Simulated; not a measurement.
# Rh: normal modes and further scans

Aim: for Rh, get the zone-centre phonons and trace the energy along mode 4.

Computed with an electronic-structure code (DFT PBE, scalar-relativistic, plane waves, PAW, unless a step's input says otherwise).

**1. Starting point**

It takes space group Fm-3m (No. 225, cubic). The conventional cell has a = 3.803 Å, b = 3.803 Å, c = 3.803 Å, α = 90.00°, β = 90.00°, γ = 90.00°. Rh (site symmetry m-3m) has 12 Rh at 2.69 Å as nearest neighbours.

Structure file:

```cif
data_structure
_symmetry_space_group_name_H-M 'Fm-3m'
_symmetry_Int_Tables_number 225
_cell_length_a 3.8031
_cell_length_b 3.8031
_cell_length_c 3.8031
_cell_angle_alpha 90.000
_cell_angle_beta 90.000
_cell_angle_gamma 90.000
_cell_volume 55.01
loop_
_atom_site_label
_atom_site_type_symbol
_atom_site_symmetry_multiplicity
_atom_site_Wyckoff_symbol
_atom_site_fract_x
_atom_site_fract_y
_atom_site_fract_z
_atom_site_occupancy
Rh1 Rh 4 a 0.00000 0.00000 0.00000 1
```

No relaxation comes first: the listed cell is the starting point.

**2. The undisturbed cell**

File input.yaml:

```yaml
crystal:
  lattice:
    - [0.0, -1.90155, -1.90155]
    - [0.0, 1.90155, -1.90155]
    - [3.8031, 0.0, 0.0]
  atoms:
    - { symbol: Rh, position: [0.5, 0.5, 0.5] }
    - { symbol: Rh, position: [0.0, 0.0, 0.0] }
basis:
  ecutwfc: 420
kpoints:
  mp_grid: { grid: [18, 18, 12] }
hamiltonian:
  xc: pbe
scf:
  occupations: { method: gaussian, width: 0.15 }
output:
  forces: true
  stress: true
  eigenvalues: true
```

Started as:

```
> dft run input.yaml --threads 2 --pin off --max-ram 5120MiB --backend cpu --events-out ev --progress --plain --runs-dir out
```

What it wrote, cut to the lines that bear on the results:

```text
Warning: RAYON_NUM_THREADS=2 ignored (pool sized by the plan → 2); use --threads N
[...]
Pseudopotentials: kind: paw
Pseudopotential: Rh, paw, valence charge 17, recommended cutoff 420 eV (normal), Rh.paw
Functional definition: PBE
[...]
Crystal: 2 atoms, lattice volume = 27.503 Å³
Basis set: ecut = 420 eV, 537 PW (Γ), exchange–correlation on 36×36×54 points (8 copies of the dense FFT grid, shifted against one another)
Bands: 21, of which v1, the nominal top of the filled ones, is band 17 counted from 1 (16 counted from 0)
Symmetry: 32 space group operations
Space group: Fm-3m (ITA 225), of the structure as read, at distance tolerance 3.0e-5 Å
k-points: 385 of 3888
[...]
SCF iter   1: F=—  HF=-12805.780864 eV  |F-HF|=—  |Δ(HF+E_count)|=         —  Δρ=2.79e-3  dr2=6.12e-4  ethr=1.77e-3  ⟨swp⟩=4.6  Hψ=30625  notcnv=0
[...]
SCF iter   6: F=-12805.782702 eV  HF=-12805.782702 eV  |F-HF|=1.67e-8  |Δ(HF+E_count)|=   4.32e-8  Δρ=1.01e-5  dr2=2.29e-8  ethr=2.94e-10  ⟨swp⟩=4.2  Hψ=24982  notcnv=0
[...]
SCF converged after 6 iterations
Free energy (F): -12805.782702 eV
[...]
E sigma→0 (E₀):  -12805.768273 eV
Entropy (-TS):   -0.028858 eV (-14.429 meV/atom)
Fermi energy:    22.386341 eV
[...]
--- Forces (eV/Å), atoms counted from 1 ---
  atom   1  Rh    -0.00000000    -0.00000000     0.00000000
  atom   2  Rh     0.00000000     0.00000000    -0.00000000
[...]
--- Stress (GPa, compression-positive) ---
        5.720599      -0.000000       0.000000
       -0.000000       5.844428      -0.000000
        0.000000      -0.000000       5.844428
  P = ⅓ Tr σ = 5.8032 GPa (58.032 kbar)
--- Band table (eV; the first three rows and the last of 385) ---
  k-point 0: bands = ["-56.4947", "-56.3446", "-24.6538", "-24.2316", "-24.2316", "-23.9636", "-23.9627", "-23.9627", "14.4245", "16.0667", "16.4374", "19.3056", "19.3056", "19.3061", "21.3909", "21.3918", "22.9260", "23.3737", "23.3737", "25.6496", "34.6378"]
[...]
```

It took 4.1 s on 2 threads of Intel Xeon Platinum 8488C (Sapphire Rapids), shared host; peak memory 0.47 GiB.

The cell is repeated 2 times, 2 atoms in all. Reference values: F = -12805.7827 eV; pressure 5.80 GPa; largest force 0.000 eV/Å; gap on the mesh none (metal).

**3. Zone-centre phonons by finite displacements**

Edit input.yaml of step 2 so:

```diff
@@ -17,4 +17,8 @@
 output:
-  forces: true
-  stress: true
   eigenvalues: true
+phonons:
+  method: fd
+  supercell: [1, 1, 1]
+  amplitude: 0.02
+  eigenvectors: true
+  dielectric: false
```

Started as:

```
> dft run input.yaml --threads 2 --pin off --max-ram 5120MiB --backend cpu --events-out ev --progress --plain --runs-dir out
```

What it wrote, cut to the lines that bear on the results:

```text
Warning: RAYON_NUM_THREADS=2 ignored (pool sized by the plan → 2); use --threads N
[...]
[... 3 set-up lines as earlier in the session ...]
[...]
Crystal: 2 atoms, lattice volume = 27.503 Å³
Basis set: ecut = 420 eV, 537 PW (Γ), exchange–correlation on 36×36×54 points (8 copies of the dense FFT grid, shifted against one another)
Bands: 21, of which v1, the nominal top of the filled ones, is band 17 counted from 1 (16 counted from 0)
[... 1 set-up line as earlier in the session ...]
k-points: 385 of 3888
[...]
SCF iter   1: F=—  HF=-12805.780864 eV  |F-HF|=—  |Δ(HF+E_count)|=         —  Δρ=2.79e-3  dr2=6.12e-4  ethr=1.77e-3  ⟨swp⟩=4.6  Hψ=30625  notcnv=0
[...]
Symmetry: 8 space group operations
[...]
E sigma→0 (E₀):  -12805.768272 eV
Entropy (-TS):   -0.028859 eV (-14.429 meV/atom)
Fermi energy:    22.386247 eV
[...]
--- Forces (eV/Å), atoms counted from 1 ---
  atom   1  Rh     0.00000000    -0.00000000    -0.00000000
  atom   2  Rh     0.00000000    -0.00000000    -0.00000000
[...]
--- Band table (eV; the first three rows and the last of 385) ---
[... band rows left out ...]
[...]
--- Phonons: 2 displaced members + reference (amplitude 0.02 Å, Σ member SCF iterations 13) ---
  symmetry images taken by strict's conditions (phonons.symmetry_images: auto; settled by no image being taken that strict refuses)
  ASR residual: 3.925e-4 → 0.000e0 eV/Å²; symmetrization residual: 3.553e-15 eV/Å²
  largest component of a force at the reference: 9.5e-30 eV/Å
  ASR residual per site (eV/Å²): 3.92e-4 3.92e-4
  Γ frequencies (cm⁻¹): 0.00 0.00 0.00 186.45 186.45 233.91
  density of states and harmonic sums: on the 23×23×16 q-mesh, interpolated from the force constants of a 1×1×1 supercell (no non-analytic term)
  largest difference from the sums on the solved wave vectors: F 5.23e-1 eV, S 7.81e-4 and C_V 2.58e-4 eV/K
[...]
```

Wall time 24 s (2 threads of Intel Xeon Platinum 8488C (Sapphire Rapids), shared host); peak memory 0.74 GiB.

Wavenumbers in cm⁻¹, from the file of eigenvectors (i: imaginary; no LO–TO term): 1: 0, 2: 0, 3: 0, 4: 186, 5: 186, 6: 234. The cell doubles the primitive one, so its zone centre also holds the primitive cell's point q = (0, 1/2, 1/2). Three modes near zero are the rigid translations.

**4. The scan: a frozen normal mode**

Mode 4 of the phonon run on this cell, counted from the lowest, is frozen in: each atom moves by x times its row below, so x is the largest displacement.

```
atom     ux      uy     uz
 Rh1  0.000   1.000  0.000
 Rh2  0.000  -1.000  0.000
```

**5. x = -0.120 Å**

File input.yaml:

```yaml
crystal:
  lattice:
    - [0.0, -1.90155, -1.90155]
    - [0.0, 1.90155, -1.90155]
    - [3.8031, 0.0, 0.0]
  atoms:
    - { symbol: Rh, position: [0.5315532066, 0.4684467934, 0.5] }
    - { symbol: Rh, position: [-0.0315532066, 0.0315532066, 0.0] }
basis:
  ecutwfc: 420
kpoints:
  mp_grid: { grid: [18, 18, 12] }
hamiltonian:
  xc: pbe
scf:
  occupations: { method: gaussian, width: 0.15 }
output:
  forces: true
  stress: true
  eigenvalues: true
```

Started as:

```
> dft run input.yaml --threads 2 --pin off --max-ram 5120MiB --backend cpu --events-out ev --progress --plain --runs-dir out
```

What it wrote, cut to the lines that bear on the results:

```text
Warning: RAYON_NUM_THREADS=2 ignored (pool sized by the plan → 2); use --threads N
[...]
[... 3 set-up lines as earlier in the session ...]
[...]
Crystal: 2 atoms, lattice volume = 27.503 Å³
Basis set: ecut = 420 eV, 537 PW (Γ), exchange–correlation on 36×36×54 points (8 copies of the dense FFT grid, shifted against one another)
Bands: 21, of which v1, the nominal top of the filled ones, is band 17 counted from 1 (16 counted from 0)
[... 1 set-up line as earlier in the session ...]
Space group: Cmcm (ITA 63), of the structure as read, at distance tolerance 3.0e-5 Å
k-points: 637 of 3888
[...]
SCF iter   1: F=—  HF=-12805.585916 eV  |F-HF|=—  |Δ(HF+E_count)|=         —  Δρ=4.47e-3  dr2=1.35e-3  ethr=1.77e-3  ⟨swp⟩=4.7  Hψ=50764  notcnv=0
[...]
SCF iter   6: F=-12805.588375 eV  HF=-12805.588375 eV  |F-HF|=8.73e-9  |Δ(HF+E_count)|=   2.67e-8  Δρ=8.21e-6  dr2=1.27e-8  ethr=2.85e-10  ⟨swp⟩=2.4  Hψ=46704  notcnv=0
[...]
SCF converged after 6 iterations
Free energy (F): -12805.588375 eV
[...]
E sigma→0 (E₀):  -12805.571939 eV
Entropy (-TS):   -0.032872 eV (-16.436 meV/atom)
Fermi energy:    22.430832 eV
[...]
--- Forces (eV/Å), atoms counted from 1 ---
  atom   1  Rh     0.00000000     1.64625592     0.00000000
  atom   2  Rh     0.00000000    -1.64625592     0.00000000
[...]
--- Stress (GPa, compression-positive) ---
       13.299449       0.000000       0.000000
        0.000000      12.089559       0.000000
        0.000000       0.000000       4.401897
  P = ⅓ Tr σ = 9.9303 GPa (99.303 kbar)
--- Band table (eV; the first three rows and the last of 637) ---
  k-point 0: bands = ["-56.4989", "-56.3290", "-24.7303", "-24.2426", "-24.1847", "-23.9553", "-23.9490", "-23.9411", "14.4437", "16.0684", "16.5188", "19.1797", "19.1827", "19.4673", "21.1887", "21.5658", "22.8338", "23.0524", "23.4237", "25.6745", "34.5792"]
[...]
```

Run time: 7.5 s. Hardware: 2 threads of Intel Xeon Platinum 8488C (Sapphire Rapids), shared host; peak memory 0.57 GiB.

**6. Point x = 0.090 Å**

Edit input.yaml of step 5 so:

```diff
@@ -6,4 +6,4 @@
   atoms:
-    - { symbol: Rh, position: [0.5315532066, 0.4684467934, 0.5] }
-    - { symbol: Rh, position: [-0.0315532066, 0.0315532066, 0.0] }
+    - { symbol: Rh, position: [0.4763350951, 0.5236649049, 0.5] }
+    - { symbol: Rh, position: [0.0236649049, -0.0236649049, 0.0] }
 basis:
```

Started as:

```
> dft run input.yaml --threads 2 --pin off --max-ram 5120MiB --backend cpu --events-out ev --progress --plain --runs-dir out
```

What it wrote, cut to the lines that bear on the results:

```text
Warning: RAYON_NUM_THREADS=2 ignored (pool sized by the plan → 2); use --threads N
[...]
[... 3 set-up lines as earlier in the session ...]
[...]
Crystal: 2 atoms, lattice volume = 27.503 Å³
Basis set: ecut = 420 eV, 537 PW (Γ), exchange–correlation on 36×36×54 points (8 copies of the dense FFT grid, shifted against one another)
Bands: 21, of which v1, the nominal top of the filled ones, is band 17 counted from 1 (16 counted from 0)
[... 2 set-up lines as earlier in the session ...]
k-points: 637 of 3888
[...]
SCF iter   1: F=—  HF=-12805.671899 eV  |F-HF|=—  |Δ(HF+E_count)|=         —  Δρ=3.70e-3  dr2=9.94e-4  ethr=1.77e-3  ⟨swp⟩=4.6  Hψ=50705  notcnv=0
[...]
SCF iter   6: F=-12805.674193 eV  HF=-12805.674193 eV  |F-HF|=1.01e-8  |Δ(HF+E_count)|=   3.60e-8  Δρ=8.83e-6  dr2=1.48e-8  ethr=2.94e-10  ⟨swp⟩=4.1  Hψ=44468  notcnv=0
[...]
SCF converged after 6 iterations
Free energy (F): -12805.674193 eV
[...]
E sigma→0 (E₀):  -12805.658703 eV
Entropy (-TS):   -0.030980 eV (-15.490 meV/atom)
Fermi energy:    22.413264 eV
[...]
--- Forces (eV/Å), atoms counted from 1 ---
  atom   1  Rh     0.00000000    -1.21682044     0.00000000
  atom   2  Rh     0.00000000     1.21682044     0.00000000
[...]
--- Stress (GPa, compression-positive) ---
        9.973879       0.000000       0.000000
        0.000000       9.409441       0.000000
        0.000000       0.000000       4.986093
  P = ⅓ Tr σ = 8.1231 GPa (81.231 kbar)
--- Band table (eV; the first three rows and the last of 637) ---
  k-point 0: bands = ["-56.4965", "-56.3355", "-24.6960", "-24.2377", "-24.2048", "-23.9589", "-23.9546", "-23.9499", "14.4353", "16.0673", "16.4834", "19.2342", "19.2343", "19.3969", "21.2771", "21.4915", "22.8724", "23.1909", "23.4047", "25.6639", "34.6033"]
[...]
```

Run time: 7.5 s. Hardware: 2 threads of Intel Xeon Platinum 8488C (Sapphire Rapids), shared host; peak memory 0.58 GiB.

**7. At x = -0.060 Å**

Edit input.yaml of step 6 so:

```diff
@@ -6,4 +6,4 @@
   atoms:
-    - { symbol: Rh, position: [0.4763350951, 0.5236649049, 0.5] }
-    - { symbol: Rh, position: [0.0236649049, -0.0236649049, 0.0] }
+    - { symbol: Rh, position: [0.5157766033, 0.4842233967, 0.5] }
+    - { symbol: Rh, position: [-0.0157766033, 0.0157766033, 0.0] }
 basis:
```

Started as:

```
> dft run input.yaml --threads 2 --pin off --max-ram 5120MiB --backend cpu --events-out ev --progress --plain --runs-dir out
```

What it wrote, cut to the lines that bear on the results:

```text
Warning: RAYON_NUM_THREADS=2 ignored (pool sized by the plan → 2); use --threads N
[...]
[... 3 set-up lines as earlier in the session ...]
[...]
Crystal: 2 atoms, lattice volume = 27.503 Å³
Basis set: ecut = 420 eV, 537 PW (Γ), exchange–correlation on 36×36×54 points (8 copies of the dense FFT grid, shifted against one another)
Bands: 21, of which v1, the nominal top of the filled ones, is band 17 counted from 1 (16 counted from 0)
[... 2 set-up lines as earlier in the session ...]
k-points: 637 of 3888
[...]
SCF iter   1: F=—  HF=-12805.732638 eV  |F-HF|=—  |Δ(HF+E_count)|=         —  Δρ=3.18e-3  dr2=7.69e-4  ethr=1.77e-3  ⟨swp⟩=4.6  Hψ=50670  notcnv=0
[...]
SCF iter   6: F=-12805.734728 eV  HF=-12805.734728 eV  |F-HF|=1.50e-8  |Δ(HF+E_count)|=   4.71e-8  Δρ=1.02e-5  dr2=2.14e-8  ethr=2.94e-10  ⟨swp⟩=4.2  Hψ=44667  notcnv=0
[...]
SCF converged after 6 iterations
Free energy (F): -12805.734728 eV
[...]
E sigma→0 (E₀):  -12805.719924 eV
Entropy (-TS):   -0.029608 eV (-14.804 meV/atom)
Fermi energy:    22.398458 eV
[...]
--- Forces (eV/Å), atoms counted from 1 ---
  atom   1  Rh     0.00000000     0.80398166     0.00000000
  atom   2  Rh     0.00000000    -0.80398166     0.00000000
[...]
--- Stress (GPa, compression-positive) ---
        7.605991       0.000000       0.000000
        0.000000       7.453254       0.000000
        0.000000       0.000000       5.436618
  P = ⅓ Tr σ = 6.8320 GPa (68.320 kbar)
--- Band table (eV; the first three rows and the last of 637) ---
  k-point 0: bands = ["-56.4953", "-56.3404", "-24.6721", "-24.2342", "-24.2198", "-23.9613", "-23.9592", "-23.9567", "14.4293", "16.0670", "16.4578", "19.2732", "19.2738", "19.3462", "21.3404", "21.4367", "22.9015", "23.2917", "23.3885", "25.6560", "34.6220"]
[...]
```

It took 6 s on 2 threads of Intel Xeon Platinum 8488C (Sapphire Rapids), shared host; peak memory 0.57 GiB.

(Part 1 of 2 ends here.)
